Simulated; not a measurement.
# HgTe: convergence and cost

This session on HgTe sets out to sweep the functional, then see how the spin-orbit coupling moves the results.

Method: DFT PBEsol, scalar-relativistic, plane waves, PAW for the base; runs at other levels say so in their headings and inputs.

1 further run of the same task is left out (set aside as unsound or not needed).

**1. The system as given**

The structure is trigonal, space group P3_121 (No. 152). Conventional cell: a = 4.655 Å, b = 4.655 Å, c = 10.423 Å, α = 90.00°, β = 90.00°, γ = 120.00°. Hg (site symmetry 2) is surrounded by 2 Te at 2.72 Å. Te (site symmetry 2) is surrounded by 2 Hg at 2.72 Å.

As a file:

```cif
data_structure
_symmetry_space_group_name_H-M 'P 1'
_symmetry_Int_Tables_number 1
_cell_length_a 4.6554
_cell_length_b 4.6554
_cell_length_c 10.4232
_cell_angle_alpha 90.000
_cell_angle_beta 90.000
_cell_angle_gamma 120.000
_cell_volume 195.64
loop_
_atom_site_label
_atom_site_type_symbol
_atom_site_fract_x
_atom_site_fract_y
_atom_site_fract_z
_atom_site_occupancy
Hg1 Hg 0.31614 0.31614 0.00000 1
Hg2 Hg 0.00000 0.68386 0.66667 1
Hg3 Hg 0.68386 0.00000 0.33333 1
Te1 Te 0.48557 0.48557 0.50000 1
Te2 Te 0.00000 0.51443 0.16667 1
Te3 Te 0.51443 0.00000 0.83333 1
```

Source of the structure: the Materials Project (structure only). It is taken as it stands there.

**2. The base run, which the others are set against**

Input file input.yaml:

```yaml
crystal:
  lattice:
    - [4.6554375016, 0.0, 0.0]
    - [-2.3277187508, 4.0317271421, 0.0]
    - [0.0, 0.0, 10.42318864]
  atoms:
    - { symbol: Hg, position: [0.31614153, 0.31614153, 0.0] }
    - { symbol: Hg, position: [0.0, 0.68385847, 0.66666667] }
    - { symbol: Hg, position: [0.68385847, 0.0, 0.33333333] }
    - { symbol: Te, position: [0.48557095, 0.48557095, 0.5] }
    - { symbol: Te, position: [0.0, 0.51442905, 0.16666667] }
    - { symbol: Te, position: [0.51442905, 0.0, 0.83333333] }
basis:
  ecutwfc: 420
kpoints:
  mp_grid: { grid: [6, 6, 4] }
hamiltonian:
  xc: pbesol
scf:
  occupations: { method: gaussian, width: 0.02 }
output:
  forces: true
  stress: true
  eigenvalues: true
  populations: true
  write_density: true
  write_potential: true
  elf: true
  volumetric_format: npy
```

Its results, from an earlier run: -10284.8499 eV/atom at zero smearing, pressure -1.70 GPa, largest force 0.032 eV/Å, gap on the mesh 0.61 eV, in 7 SCF cycles and 14 s.

**3. Functional set to LDA**

Input file input.yaml:

```yaml
crystal:
  lattice:
    - [4.6554375016, 0.0, 0.0]
    - [-2.3277187508, 4.0317271421, 0.0]
    - [0.0, 0.0, 10.42318864]
  atoms:
    - { symbol: Hg, position: [0.31614153, 0.31614153, 0.0] }
    - { symbol: Hg, position: [0.0, 0.68385847, 0.6666666667] }
    - { symbol: Hg, position: [0.68385847, 0.0, 0.3333333333] }
    - { symbol: Te, position: [0.48557095, 0.48557095, 0.5] }
    - { symbol: Te, position: [0.0, 0.51442905, 0.1666666667] }
    - { symbol: Te, position: [0.51442905, 0.0, 0.8333333333] }
basis:
  ecutwfc: 420
kpoints:
  mp_grid: { grid: [6, 6, 4] }
hamiltonian:
  xc: lda
scf:
  occupations: { method: gaussian, width: 0.02 }
output:
  forces: true
  stress: true
  eigenvalues: true
```

On the command line:

```bash
$ dft run input.yaml --threads 1 --pin off --max-ram 2560MiB --backend cpu --events-out ev --progress --plain --runs-dir out
```

What it wrote, cut to the lines that bear on the results:

```text
Warning: RAYON_NUM_THREADS=1 ignored (pool sized by the plan → 1); use --threads N
[...]
Pseudopotentials: kind: paw
Pseudopotential: Hg, paw, valence charge 20, recommended cutoff 420 eV (normal), Hg.paw
Pseudopotential: Te, paw, valence charge 16, recommended cutoff 420 eV (normal), Te.paw
Functional definition: SPW92
[...]
Crystal: 6 atoms, lattice volume = 195.638 Å³
Basis set: ecut = 420 eV, 3809 PW (Γ)
Bands: 65, of which v1, the nominal top of the filled ones, is band 54 counted from 1 (53 counted from 0)
Symmetry: 6 space group operations
Space group: P3121 (ITA 152), of the structure as read, at distance tolerance 5.8e-5 Å
k-points: 24 of 144 (time reversal used)
[...]
SCF iter   1: F=—  HF=-61049.198733 eV  |F-HF|=—  |Δ(HF+E_count)|=         —  Δρ=4.14e-3  dr2=1.59e-2  ethr=1.77e-3  ⟨swp⟩=6.8  Hψ=6140  notcnv=0  defer=10
[...]
SCF iter   7: F=-61049.193951 eV  HF=-61049.193951 eV  |F-HF|=9.02e-10  |Δ(HF+E_count)|=   2.68e-8  Δρ=2.28e-6  dr2=1.60e-8  ethr=9.26e-11  ⟨swp⟩=8.0  Hψ=6090  notcnv=0
[...]
SCF converged after 7 iterations
Free energy (F): -61049.193951 eV
[...]
E sigma→0 (E₀):  -61049.193951 eV
Fermi energy:    9.034895 eV
[...]
--- Forces (eV/Å), atoms counted from 1 ---
  atom   1  Hg     0.01470288     0.02546614     0.00000000
  atom   2  Hg     0.01470288    -0.02546614    -0.00000000
  atom   3  Hg    -0.02940577    -0.00000000     0.00000000
  atom   4  Te     0.06052725     0.10483626    -0.00000000
  atom   5  Te     0.06052725    -0.10483626     0.00000000
  atom   6  Te    -0.12105449     0.00000000    -0.00000000
[...]
--- Stress (GPa, compression-positive) ---
       -3.073192       0.000000      -0.000000
        0.000000      -3.073192       0.000000
       -0.000000       0.000000      -3.510072
  P = ⅓ Tr σ = -3.2188 GPa (-32.188 kbar)
--- Band table (eV; the first three rows and the last of 24) ---
[...]
```

Run time: 10 s. Hardware: 1 thread of Intel Xeon 6975P-C (Granite Rapids), shared host; peak memory 0.56 GiB.

Read-out: -10174.8657 eV/atom at zero smearing, pressure -3.22 GPa, largest force 0.121 eV/Å and a gap of 0.57 eV on the mesh.

**4. Functional set to PBE**

Changes to input.yaml since step 3:

```diff
@@ -17,3 +17,3 @@
 hamiltonian:
-  xc: lda
+  xc: pbe
 scf:
```

On the command line:

```bash
$ dft run input.yaml --threads 1 --pin off --max-ram 2560MiB --backend cpu --events-out ev --progress --plain --runs-dir out
```

What it wrote, cut to the lines that bear on the results:

```text
Warning: RAYON_NUM_THREADS=1 ignored (pool sized by the plan → 1); use --threads N
[...]
[... 3 set-up lines as earlier in the session ...]
Functional definition: PBE
[...]
Crystal: 6 atoms, lattice volume = 195.638 Å³
Basis set: ecut = 420 eV, 3809 PW (Γ), exchange–correlation on 64×64×144 points (8 copies of the dense FFT grid, shifted against one another)
Bands: 65, of which v1, the nominal top of the filled ones, is band 54 counted from 1 (53 counted from 0)
[... 2 set-up lines as earlier in the session ...]
k-points: 24 of 144 (time reversal used)
[...]
SCF iter   1: F=—  HF=-62380.886245 eV  |F-HF|=—  |Δ(HF+E_count)|=         —  Δρ=1.17e-3  dr2=2.90e-3  ethr=1.77e-3  ⟨swp⟩=6.9  Hψ=6199  notcnv=0  defer=7
[...]
SCF iter   6: F=-62380.888742 eV  HF=-62380.888742 eV  |F-HF|=1.93e-8  |Δ(HF+E_count)|=   5.21e-7  Δρ=4.94e-6  dr2=4.81e-8  ethr=9.26e-11  ⟨swp⟩=9.0  Hψ=6721  notcnv=0
[...]
SCF converged after 6 iterations
Free energy (F): -62380.888742 eV
[...]
E sigma→0 (E₀):  -62380.888742 eV
Fermi energy:    9.407213 eV
[...]
--- Forces (eV/Å), atoms counted from 1 ---
  atom   1  Hg     0.01264030     0.02189365     0.00000000
  atom   2  Hg     0.01264030    -0.02189365    -0.00000000
  atom   3  Hg    -0.02528061    -0.00000000    -0.00000000
  atom   4  Te    -0.07267285    -0.12587307    -0.00000000
  atom   5  Te    -0.07267285     0.12587307    -0.00000000
  atom   6  Te     0.14534570     0.00000000     0.00000000
[...]
--- Stress (GPa, compression-positive) ---
        1.095963      -0.000000      -0.000000
       -0.000000       1.095963       0.000000
       -0.000000       0.000000       0.971905
  P = ⅓ Tr σ = 1.0546 GPa (10.546 kbar)
--- Band table (eV; the first three rows and the last of 24) ---
[...]
```

It took 9.6 s on 1 thread of Intel Xeon 6975P-C (Granite Rapids), shared host; peak memory 0.59 GiB.

Result: -10396.8148 eV/atom at zero smearing, pressure 1.05 GPa, largest force 0.145 eV/Å and a gap of 0.65 eV on the mesh.

**5. Functional set to r2SCAN**

Changes to input.yaml since step 4:

```diff
@@ -13,3 +13,3 @@
 basis:
-  ecutwfc: 420
+  ecutwfc: 500
 kpoints:
@@ -17,3 +17,3 @@
 hamiltonian:
-  xc: pbe
+  xc: r2scan
 scf:
```

On the command line:

```bash
$ dft run input.yaml --threads 1 --pin off --max-ram 2560MiB --backend cpu --events-out ev --progress --plain --runs-dir out
```

What it wrote, cut to the lines that bear on the results:

```text
Warning: RAYON_NUM_THREADS=1 ignored (pool sized by the plan → 1); use --threads N
[...]
[... 1 set-up line as earlier in the session ...]
Pseudopotential: Hg, paw, valence charge 20, recommended cutoff 500 eV (meta_gga), Hg.paw
Pseudopotential: Te, paw, valence charge 16, recommended cutoff 500 eV (meta_gga), Te.paw
Functional definition: r2SCAN
[...]
Crystal: 6 atoms, lattice volume = 195.638 Å³
Basis set: ecut = 500 eV, 4977 PW (Γ), exchange–correlation on 144×144×320 points (64 copies of the dense FFT grid, shifted against one another)
Bands: 65, of which v1, the nominal top of the filled ones, is band 54 counted from 1 (53 counted from 0)
[... 2 set-up lines as earlier in the session ...]
k-points: 24 of 144 (time reversal used)
[...]
SCF iter   1: F=—  HF=-62468.920481 eV  |F-HF|=—  |Δ(HF+E_count)|=         —  Δρ=6.35e-3  dr2=5.29e-2  dr2_τ=4.55e-2  ethr=1.77e-3  ⟨swp⟩=7.0  Hψ=6293  notcnv=0  defer=10
[...]
SCF iter   7: F=-62468.930136 eV  HF=-62468.930136 eV  |F-HF|=1.06e-8  |Δ(HF+E_count)|=   3.44e-7  Δρ=2.55e-6  dr2=1.34e-8  dr2_τ=7.73e-10  ethr=9.26e-11  ⟨swp⟩=9.4  Hψ=6379  notcnv=0
[...]
SCF converged after 7 iterations
Free energy (F): -62468.930136 eV
[...]
E sigma→0 (E₀):  -62468.930136 eV
Fermi energy:    9.272278 eV
[...]
--- Forces (eV/Å), atoms counted from 1 ---
  atom   1  Hg    -0.00668485    -0.01157849     0.00000000
  atom   2  Hg    -0.00668485     0.01157849    -0.00000000
  atom   3  Hg     0.01336969    -0.00000000     0.00000000
  atom   4  Te     0.01623520     0.02812019    -0.00000000
  atom   5  Te     0.01623520    -0.02812019     0.00000000
  atom   6  Te    -0.03247039     0.00000000     0.00000000
[...]
--- Stress (GPa, compression-positive) ---
       -0.095609      -0.000000      -0.000000
        0.000000      -0.095609      -0.000000
       -0.000000       0.000000      -0.260527
  P = ⅓ Tr σ = -0.1506 GPa (-1.506 kbar)
--- Band table (eV; the first three rows and the last of 24) ---
[...]
```

Run time: 23 s. Hardware: 1 thread of Intel Xeon 6975P-C (Granite Rapids), shared host; peak memory 0.96 GiB.

Result: -10411.4884 eV/atom at zero smearing, pressure -0.15 GPa, largest force 0.032 eV/Å and a gap of 0.87 eV on the mesh.

**6. Summary: the functional**

The atoms stay where they are; pressure is positive in compression.

| functional | mesh | cutoff (eV) | gap on the mesh (eV) | pressure (GPa) | largest force (eV/Å) | CPU time | time against the first |
| --- | --- | --- | --- | --- | --- | --- | --- |
| PBEsol | 6×6×4 | 420 | 0.61 | -1.7 | 0.032 | 14 s | 1 |
| LDA | 6×6×4 | 420 | 0.57 | -3.2 | 0.121 | 10 s | 0.72 |
| PBE | 6×6×4 | 420 | 0.65 | 1.1 | 0.145 | 9.6 s | 0.67 |
| r2SCAN | 6×6×4 | 500 | 0.87 | -0.2 | 0.032 | 23 s | 1.6 |

The times were taken beside other jobs on the same host; read them as orders of magnitude.

**7. Spin-orbit coupling: on**

Changes to input.yaml since step 5:

```diff
@@ -13,3 +13,3 @@
 basis:
-  ecutwfc: 500
+  ecutwfc: 420
 kpoints:
@@ -17,3 +17,3 @@
 hamiltonian:
-  xc: r2scan
+  xc: pbesol
 scf:
@@ -24 +24,9 @@
   eigenvalues: true
+  populations: true
+  write_density: true
+  write_potential: true
+  elf: true
+  volumetric_format: npy
+magnetization:
+  noncollinear: true
+  spin_orbit: true
```

On the command line:

```bash
$ dft run input.yaml --threads 1 --pin off --max-ram 2560MiB --backend cpu --events-out ev --progress --plain --runs-dir out
```

What it wrote, cut to the lines that bear on the results:

```text
Warning: RAYON_NUM_THREADS=1 ignored (pool sized by the plan → 1); use --threads N
[...]
Pseudopotentials: kind: paw_fr
Pseudopotential: Hg, paw_fr, valence charge 20, recommended cutoff 420 eV (normal), Hg.paw#standard-fr
Pseudopotential: Te, paw_fr, valence charge 16, recommended cutoff 420 eV (normal), Te.paw#standard-fr
Functional definition: PBEsol
[...]
non-collinear run that drives no moment, with spin-orbit: no starting moment large enough to seed its density (crystal.atoms[].spin), no starting occupations that ask for one, no magnetisation constraint and no magnetic field, so the semilocal B_xc is pinned to zero
Crystal: 6 atoms, lattice volume = 195.638 Å³
Basis set: ecut = 420 eV, 3809 PW (Γ), exchange–correlation on 64×64×144 points (8 copies of the dense FFT grid, shifted against one another)
Bands: 130, of which v1, the nominal top of the filled ones, is band 108 counted from 1 (107 counted from 0)
[...]
Free energy (F): -61836.638766 eV
[...]
E sigma→0 (E₀):  -61836.638766 eV
Fermi energy:    9.267948 eV
[...]
--- Forces (eV/Å), atoms counted from 1 ---
  atom   1  Hg     0.01734440     0.03004138     0.00000000
  atom   2  Hg     0.01734440    -0.03004138    -0.00000000
  atom   3  Hg    -0.03468879    -0.00000000     0.00000000
  atom   4  Te     0.02924923     0.05066116    -0.00000000
  atom   5  Te     0.02924923    -0.05066116     0.00000000
  atom   6  Te    -0.05849846     0.00000000    -0.00000000
[...]
--- Stress (GPa, compression-positive) ---
       -1.856319       0.000000      -0.000000
        0.000000      -1.856319      -0.000000
       -0.000000      -0.000000      -2.292072
  P = ⅓ Tr σ = -2.0016 GPa (-20.016 kbar)
--- Band table (eV; the first three rows and the last of 24) ---
[...]
--- Löwdin populations: 6 sites ---
  site symbol       q [e]
     0     Hg     19.1535
     1     Hg     19.1535
     2     Hg     19.1535
     3     Te     16.6281
     4     Te     16.6281
     5     Te     16.6281
  spilling = 0.006065 (of n_electrons = 108.000000)
```

Run time: 1.8 min. Hardware: 1 thread of Intel Xeon 6975P-C (Granite Rapids), shared host; peak memory 1.5 GiB.

Per atom:

| atom | Löwdin electrons |
| --- | --- |
| Hg1 | 19.15 |
| Hg2 | 19.15 |
| Hg3 | 19.15 |
| Te4 | 16.63 |
| Te5 | 16.63 |
| Te6 | 16.63 |

The Löwdin counts miss 0.66 of the 108 electrons, which the atomic orbitals do not span, so they are no charges.

Density in a lattice plane of the grid's cell (edges 4.66 and 10.42 Å, at 0.000 of the third edge), which holds Hg and Te.

Ten even steps from '0' (0.02 e/Å³) to '9' (15.33 e/Å³):
```
0000000000
0000010000
0000395000
0000263000
0000000000
0000000000
0000000000
0000000000
0000000000
0000000000
0000000000
0000001210
0000006940
0000004730
0000000100
0000000000
0000000000
0000000000
0000000000
0000000000
```
Columns run along the first of these edges and rows up along the second, over one cell in 10 and 20 even steps from the bottom left corner. Atoms in the plane (fractional): Hg at (0.68, 0.33), Te at (0.51, 0.83).

ELF in the same plane.

Values, 12 rows by 6 columns:
```
0.12 0.28 0.56 0.46 0.61 0.26
0.04 0.34 0.41 0.02 0.41 0.64
0.12 0.28 0.56 0.47 0.61 0.26
0.25 0.29 0.24 0.27 0.15 0.05
0.12 0.15 0.08 0.03 0.03 0.05
0.04 0.08 0.09 0.08 0.17 0.12
0.12 0.05 0.09 0.27 0.41 0.32
0.25 0.02 0.13 0.45 0.76 0.49
0.12 0.05 0.09 0.28 0.41 0.33
0.04 0.08 0.09 0.08 0.17 0.12
0.12 0.15 0.08 0.03 0.03 0.05
0.25 0.29 0.24 0.27 0.14 0.05
```
Columns run along the first of these edges and rows up along the second, over one cell in 6 and 12 even steps from the bottom left corner. Atoms in the plane (fractional): Hg at (0.68, 0.33), Te at (0.51, 0.83).

Both are smooth fields of the valence electrons: close to the nuclei they are not physical.

Maxima of ELF outside the ion cores: 0.75 beside Te, off the lines to its neighbours, 1.3 Å from Te; 0.58 on the Te–Hg line, 1.2 Å from Te.

This run gives -10306.1065 eV/atom at zero smearing, pressure -2.00 GPa, largest force 0.058 eV/Å and a gap of 0.58 eV on the mesh.

**8. The sweep of the spin-orbit coupling side by side**

The atoms stay where they are; pressure is positive in compression.

| spin-orbit coupling | gap on the mesh (eV) | pressure (GPa) | largest force (eV/Å) | CPU time | time against the first |
| --- | --- | --- | --- | --- | --- |
| off | 0.61 | -1.7 | 0.032 | 14 s | 1 |
| on | 0.58 | -2.0 | 0.058 | 1.8 min | 7.6 |

Times: CPU seconds on a shared machine, a rough guide.

**9. Results**

```
                                   quantity                                             value
         gap on the mesh (eV) by functional  PBEsol: 0.61; LDA: 0.57; PBE: 0.65; r2SCAN: 0.87
gap on the mesh (eV) by spin-orbit coupling                               off: 0.61; on: 0.58
```

**Reading.** The gap on the mesh runs from 0.57 eV (LDA) to 0.87 eV (r2SCAN). At this one cell the pressure rises in the order LDA, PBEsol, r2SCAN, PBE: the lower it is, the smaller the cell that the functional prefers. The gap on the mesh runs from 0.58 eV (on) to 0.61 eV (off). The pressure shifts by -0.3 GPa, and the run costs 7.6 times the time. Totals with and without spin-orbit coupling count from different zeros, so their difference is no spin-orbit energy. Only the runs so marked include spin-orbit coupling; the others lack it, which matters for elements this heavy.
